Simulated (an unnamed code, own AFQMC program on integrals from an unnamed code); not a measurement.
# PtN₂ (triplet): AFQMC on the coupled-cluster ladder at angle Pt1–N2–N3 = 90.5°, def2-SVP, part 2 of 2

unnamed code, Gaussian basis, and an in-house AFQMC program on its integrals; all values are calculated; def2-SVP, frozen cores. The steps go on from the part before.

## Step 9: CCSDT(Q) on UHF

Contents of in.yaml:

```yaml
crystal:
  periodic: [false, false, false]
  atoms:
    - {symbol: Pt, position_ang: [0.000000, 0.119787, 0.244458]}
    - {symbol: N, position_ang: [0.000000, -1.246504, -1.340688]}
    - {symbol: N, position_ang: [0.000000, -0.421881, -2.064096]}
basis:
  gaussian: {orbitals: def2-SVP}
magnetization: {spin_polarized: true, initial_magnetization: 2}
correlation: {method: ccsdt_q, electrons: outside_noble_gas}
```

Launch:

```bash
dft run in.yaml --threads 1 --pin off --events-out ev --progress --plain --max-ram 16896MiB --backend cuda --devices 0, --max-vram 18GiB
```

What it wrote:

```text
Functional definition: HF
  name "HF"
  cite "Fock, Z. Phys. 61, 126 (1930) doi:10.1007/BF01340294"
  parent pbe
  exchange = exact_x
  correlation = 0
1154 factors; integrals over basis functions are off by at most 1.5e-7 eV
mean field evaluation 1: about -6179.1312 eV, gradient 1.9e1 eV
mean field evaluation 2: about -6179.4103 eV, gradient 2.0e1 eV
mean field evaluation 4: about -6182.1073 eV, gradient 2.9e0 eV
mean field evaluation 8: about -6182.2395 eV, gradient 3.2e-1 eV
mean field evaluation 16: about -6182.2525 eV, gradient 1.2e-1 eV
mean field evaluation 32: about -6180.6692 eV, gradient 2.4e0 eV
mean field evaluation 64: about -6182.2767 eV, gradient 2.0e-5 eV
mean field evaluation 96: about -6182.2319 eV, gradient 1.2e0 eV
mean field evaluation 128: about -6182.2480 eV, gradient 1.7e0 eV
mean field evaluation 160: about -6182.2152 eV, gradient 2.5e-1 eV
mean field evaluation 192: about -6182.1788 eV, gradient 3.6e-1 eV
mean field evaluation 224: about -6182.1025 eV, gradient 1.9e-3 eV
mean field evaluation 256: about -6182.1018 eV, gradient 3.2e-2 eV
mean field evaluation 288: about -6182.2765 eV, gradient 9.3e-2 eV
mean field evaluation 320: about -6180.7298 eV, gradient 1.0e1 eV
mean field evaluation 352: about -6182.0524 eV, gradient 7.6e-1 eV
mean field evaluation 384: about -6182.1025 eV, gradient 2.5e-4 eV
mean field evaluation 416: about -6182.0245 eV, gradient 2.6e0 eV
mean field evaluation 448: about -6182.0640 eV, gradient 2.0e-1 eV
mean field evaluation 480: about -6181.4552 eV, gradient 2.7e0 eV
mean field evaluation 512: about -6182.0030 eV, gradient 6.2e-1 eV
mean field evaluation 544: about -6181.7532 eV, gradient 9.9e-3 eV
mean field evaluation 576: about -6179.2531 eV, gradient 1.8e-2 eV
mean field evaluation 608: about -6178.7402 eV, gradient 4.9e0 eV
mean field evaluation 640: about -6179.4438 eV, gradient 3.7e-1 eV
mean field evaluation 672: about -6179.4665 eV, gradient 6.1e-2 eV
mean field evaluation 704: about -6178.8026 eV, gradient 7.3e-1 eV
mean field evaluation 736: about -6180.3915 eV, gradient 1.5e1 eV
mean field evaluation 768: about -6182.0655 eV, gradient 1.3e-1 eV
mean field evaluation 800: about -6182.0763 eV, gradient 2.9e-4 eV
mean field evaluation 832: about -6182.0746 eV, gradient 2.0e-1 eV
mean field evaluation 864: about -6180.2132 eV, gradient 1.2e0 eV
mean field evaluation 896: about -6179.7645 eV, gradient 1.5e-1 eV
mean field evaluation 928: about -6179.9904 eV, gradient 2.7e-1 eV
mean field evaluation 960: about -6180.0711 eV, gradient 1.1e-3 eV
mean field evaluation 992: about -6179.2774 eV, gradient 9.0e-1 eV
mean field evaluation 1024: about -6179.6017 eV, gradient 2.0e0 eV
mean field evaluation 1056: about -6176.6077 eV, gradient 1.9e1 eV
mean field -6182.27670087 eV, -227.1944782594 hartree, gradient 2.5e-6 eV, S^2 2.024931; 24 other end points of the search recorded, 0 dependent functions left out
determinant -6182.27670087 eV, -227.1944782594 hartree, with singles and doubles -6196.54326102 eV, -227.7187646746 hartree
determinant -6182.10249980 eV, -227.1880764882 hartree, with singles and doubles -6196.42379710 eV, -227.7143744564 hartree
determinant -6182.07633310 eV, -227.1871148794 hartree, with singles and doubles -6196.40630242 eV, -227.7137315388 hartree
determinant -6181.99396867 eV, -227.1840880427 hartree, with singles and doubles -6196.29096276 eV, -227.7094928846 hartree
determinant -6181.75320596 eV, -227.1752401763 hartree, with singles and doubles -6196.06196761 eV, -227.7010774681 hartree
determinant -6180.07113933 eV, -227.1134253676 hartree, with singles and doubles -6194.25835130 eV, -227.6347957913 hartree
determinant -6180.05424005 eV, -227.1128043307 hartree, with singles and doubles -6194.32516484 eV, -227.6372511436 hartree
determinant -6179.76527508 eV, -227.1021850640 hartree, with singles and doubles -6194.00729426 eV, -227.6255696152 hartree
determinant -6179.32957486 eV, -227.0861733759 hartree, with singles and doubles -6193.14454453 eV, -227.5938641474 hartree
determinant -6179.25315076 eV, -227.0833648423 hartree, with singles and doubles -6192.66623857 eV, -227.5762867275 hartree
determinant -6178.87428227 eV, -227.0694416822 hartree, with singles and doubles -6192.76984627 eV, -227.5800942404 hartree
determinant -6182.27670087 eV, -227.1944782594 hartree, with singles and doubles -6196.54640238 eV, -227.7188801173 hartree
determinant -6182.10249980 eV, -227.1880764882 hartree, with singles and doubles -6196.42596630 eV, -227.7144541732 hartree
determinant -6182.07633310 eV, -227.1871148794 hartree, with singles and doubles -6196.42196709 eV, -227.7143072049 hartree
determinant -6181.99396867 eV, -227.1840880427 hartree, with singles and doubles -6196.30001200 eV, -227.7098254380 hartree
determinant -6181.75320596 eV, -227.1752401763 hartree, with singles and doubles -6196.05816968 eV, -227.7009378968 hartree
6 core orbitals not correlated: weight in the atoms' cores, before any rotation towards them, 0.999 or more for the frozen orbitals, at most 0.000 for the correlated occupied ones
reference -6182.27670087 eV, -227.1944782594 hartree; 11, 9 occupied and 43, 45 virtual orbitals, 1154 factors
second order -14.43452858 eV of doubles, -0.00000000 eV of singles
cycle   1  -13.68678377 eV  change    7.5e-1 eV  update   1.3e-1
cycle   2  -14.39598688 eV  change   -7.1e-1 eV  update   7.3e-2
cycle   3  -14.74032335 eV  change   -3.4e-1 eV  update   3.1e-2
cycle   4  -14.81721839 eV  change   -7.7e-2 eV  update   1.8e-2
cycle   5  -14.79138755 eV  change    2.6e-2 eV  update   9.1e-3
cycle   6  -14.78502291 eV  change    6.4e-3 eV  update   5.7e-3
cycle   7  -14.79301201 eV  change   -8.0e-3 eV  update   3.2e-3
cycle   8  -14.79951324 eV  change   -6.5e-3 eV  update   2.5e-3
cycle   9  -14.79948568 eV  change    2.8e-5 eV  update   2.1e-3
cycle  10  -14.80068869 eV  change   -1.2e-3 eV  update   1.9e-3
cycle  11  -14.79940709 eV  change    1.3e-3 eV  update   1.6e-3
cycle  12  -14.79736102 eV  change    2.0e-3 eV  update   1.4e-3
cycle  13  -14.79869087 eV  change   -1.3e-3 eV  update   1.1e-3
cycle  14  -14.80002516 eV  change   -1.3e-3 eV  update   8.3e-4
cycle  15  -14.79994540 eV  change    8.0e-5 eV  update   6.2e-4
cycle  16  -14.80003411 eV  change   -8.9e-5 eV  update   5.0e-4
cycle  17  -14.80003419 eV  change   -8.0e-8 eV  update   4.1e-4
cycle  18  -14.79989667 eV  change    1.4e-4 eV  update   3.5e-4
cycle  19  -14.79972669 eV  change    1.7e-4 eV  update   3.1e-4
cycle  20  -14.79973886 eV  change   -1.2e-5 eV  update   2.9e-4
cycle  21  -14.79983267 eV  change   -9.4e-5 eV  update   2.7e-4
cycle  22  -14.79986975 eV  change   -3.7e-5 eV  update   2.5e-4
cycle  23  -14.79988549 eV  change   -1.6e-5 eV  update   2.3e-4
cycle  24  -14.79998829 eV  change   -1.0e-4 eV  update   2.1e-4
cycle  25  -14.79991884 eV  change    6.9e-5 eV  update   1.7e-4
cycle  26  -14.79994271 eV  change   -2.4e-5 eV  update   1.4e-4
cycle  27  -14.79994786 eV  change   -5.2e-6 eV  update   1.2e-4
cycle  28  -14.79997007 eV  change   -2.2e-5 eV  update   9.6e-5
cycle  29  -14.79996651 eV  change    3.6e-6 eV  update   7.7e-5
cycle  30  -14.79993883 eV  change    2.8e-5 eV  update   6.3e-5
cycle  31  -14.79995808 eV  change   -1.9e-5 eV  update   5.1e-5
cycle  32  -14.79995114 eV  change    6.9e-6 eV  update   4.0e-5
cycle  33  -14.79993702 eV  change    1.4e-5 eV  update   3.3e-5
cycle  34  -14.79994002 eV  change   -3.0e-6 eV  update   2.8e-5
cycle  35  -14.79993682 eV  change    3.2e-6 eV  update   2.2e-5
cycle  36  -14.79992740 eV  change    9.4e-6 eV  update   1.9e-5
cycle  37  -14.79992080 eV  change    6.6e-6 eV  update   1.6e-5
cycle  38  -14.79991994 eV  change    8.6e-7 eV  update   1.4e-5
cycle  39  -14.79991867 eV  change    1.3e-6 eV  update   1.2e-5
cycle  40  -14.79991682 eV  change    1.8e-6 eV  update   1.1e-5
cycle  41  -14.79991864 eV  change   -1.8e-6 eV  update   1.1e-5
cycle  42  -14.79992019 eV  change   -1.6e-6 eV  update   9.9e-6
cycle  43  -14.79991794 eV  change    2.3e-6 eV  update   9.2e-6
cycle  44  -14.79991560 eV  change    2.3e-6 eV  update   8.5e-6
cycle  45  -14.79991281 eV  change    2.8e-6 eV  update   7.6e-6
cycle  46  -14.79990930 eV  change    3.5e-6 eV  update   6.4e-6
cycle  47  -14.79990884 eV  change    4.6e-7 eV  update   5.3e-6
cycle  48  -14.79991023 eV  change   -1.4e-6 eV  update   4.5e-6
cycle  49  -14.79991211 eV  change   -1.9e-6 eV  update   3.5e-6
cycle  50  -14.79991303 eV  change   -9.2e-7 eV  update   2.6e-6
cycle  51  -14.79991296 eV  change    6.4e-8 eV  update   2.1e-6
perturbative correction -0.06011155 eV, -0.0022090588 hartree
Total energy: -6197.13672539 eV, -227.7405740878 hartree
```

Wall time 67 s (1 × NVIDIA H100 80GB HBM3 with 1 thread of AMD EPYC 7R13 (Zen 3), shared host); peak host memory 1 GiB.

From the report: ⟨S²⟩ of the determinant 2.025 (pure triplet: 2.00); correlation -14.8600 eV; T1 0.023; largest double amplitude 0.10.

## Step 10: Phaseless AFQMC, CISD trial on UHF

It reads the integrals that the CCSD(T) run on this determinant wrote.

Launch:

```bash
afqmc ham --method phaseless --trial cisd --walkers 4000 --populations 20 --least-time 60 --time-step 0.005 --steps-per-block 50 --equilibration-blocks 40 --max-blocks 4000 --target-error 0.00027 --factor-cut 1e-05 --start spin_pure --seed 4289 --release-times 0.24,0.6,1.2,1.8,2.6 --release-step 0.04 --release-every 4 --taylor-order 6
```

What it wrote:

```text
orbitals 54  electrons 11 9  factors 459 of 610
reference energy -227.19447265 Eh
CCSD correlation -0.52440162 Eh in 32 cycles, weight of the determinant in the CISD state 0.8248
energy of the start -227.716130 Eh
 block  time / (1/Eh)  mean weight  energy / Eh
     1     0.250  0.9997  -227.705962
     2     0.500  0.9999  -227.716226
     3     0.750  1.0001  -227.725090
     4     1.000  1.0003  -227.730781
     5     1.250  0.9999  -227.733371
     6     1.500  1.0001  -227.734410
     7     1.750  1.0000  -227.735834
     8     2.000  0.9997  -227.735883
     9     2.250  0.9998  -227.737746
    10     2.500  0.9998  -227.738878
    11     2.750  1.0000  -227.739796
    13     3.250  1.0001  -227.741280
    15     3.750  1.0001  -227.739528
    17     4.250  0.9999  -227.740256
    19     4.750  1.0001  -227.740346
    21     5.250  0.9999  -227.740800
    23     5.750  0.9998  -227.740127
    25     6.250  1.0001  -227.739668
    27     6.750  0.9996  -227.740313
    29     7.250  0.9997  -227.739635
    31     7.750  1.0000  -227.738141
    33     8.250  1.0001  -227.742257
    35     8.750  0.9995  -227.744627
    37     9.250  0.9999  -227.743892
    39     9.750  1.0001  -227.742543
    41    10.250  1.0001  -227.740566
    43    10.750  1.0004  -227.742484
    45    11.250  1.0006  -227.739626
    47    11.750  1.0002  -227.738455
    49    12.250  0.9999  -227.739303
    51    12.750  1.0000  -227.738212
    53    13.250  0.9998  -227.737893
    55    13.750  1.0002  -227.741389
    57    14.250  0.9999  -227.740421
    59    14.750  0.9997  -227.742493
    61    15.250  0.9996  -227.741844
    63    15.750  0.9997  -227.737764
    65    16.250  1.0004  -227.738352
    67    16.750  0.9996  -227.737928
    69    17.250  0.9999  -227.739561
    71    17.750  1.0000  -227.738546
    73    18.250  0.9999  -227.739243
    75    18.750  1.0009  -227.741768
    77    19.250  0.9996  -227.740431
    79    19.750  1.0003  -227.736923
    81    20.250  1.0003  -227.737123
    83    20.750  1.0002  -227.736931
    85    21.250  1.0000  -227.741022
    87    21.750  0.9998  -227.736822
    89    22.250  1.0001  -227.737665
    91    22.750  1.0001  -227.740861
    93    23.250  1.0002  -227.736501
    95    23.750  1.0000  -227.738589
    97    24.250  1.0003  -227.737308
    99    24.750  1.0003  -227.738532
   101    25.250  0.9997  -227.737575
   103    25.750  1.0003  -227.740214
error from the spread of 20 populations
released: time / (1/Eh)  energy / Eh  error  mean overlap
  0.24  -227.739378  0.000356  1.0011
  0.60  -227.740444  0.000357  0.9942
  1.20  -227.740335  0.000376  0.9914
  1.80  -227.739569  0.000669  1.0047
  2.60  -227.739891  0.000721  0.9819
energy -227.739074 +/- 0.000406 Eh
```

Energy -6197.0959 ± 0.0111 eV. Caveats: constraint bias not in the error; error above the target.

## Step 11: All levels side by side

On the UHF determinant, counted from CCSDT(Q) (a yardstick, not exact):

```csv
level,energy (eV),from CCSDT(Q) (kJ/mol),statistical error (kJ/mol)
HF,-6182.2765,+1433.8,
MP2,-6196.7111,+41.1,
CCSD,-6196.5462,+57.0,
CCSD(T),-6197.0711,+6.3,
CCSDT(Q),-6197.1367,0.0,
"Phaseless AFQMC, CISD trial, step 0.005, 4000 walkers",-6197.0959,+3.9,1.1
```

The functionals' totals stand on their own zeros and serve differences with other points: PBE -6220.743 eV; r2SCAN -6222.492 eV; PBE0 -6219.104 eV; B3LYP -6223.861 eV; wB97M-V -6219.421 eV; B2PLYP -6213.449 eV.

## Step 12: Outcome

The summary covers parts 1 to 2.

| quantity | value |
| --- | --- |
| CCSD(T) on UHF from CCSDT(Q) | +6.3 kJ/mol |
| Phaseless AFQMC, CISD trial on UHF from CCSDT(Q) | +3.9 ± 1.1 kJ/mol |

What this shows: On UHF the phaseless walk with the CISD trial lies +3.9 kJ/mol from CCSDT(Q), 4 times its error bar. Error bars are statistical and leave out the constraint, the time step and what remains of the start. Pt carries a core potential, and spin-orbit coupling is left out.
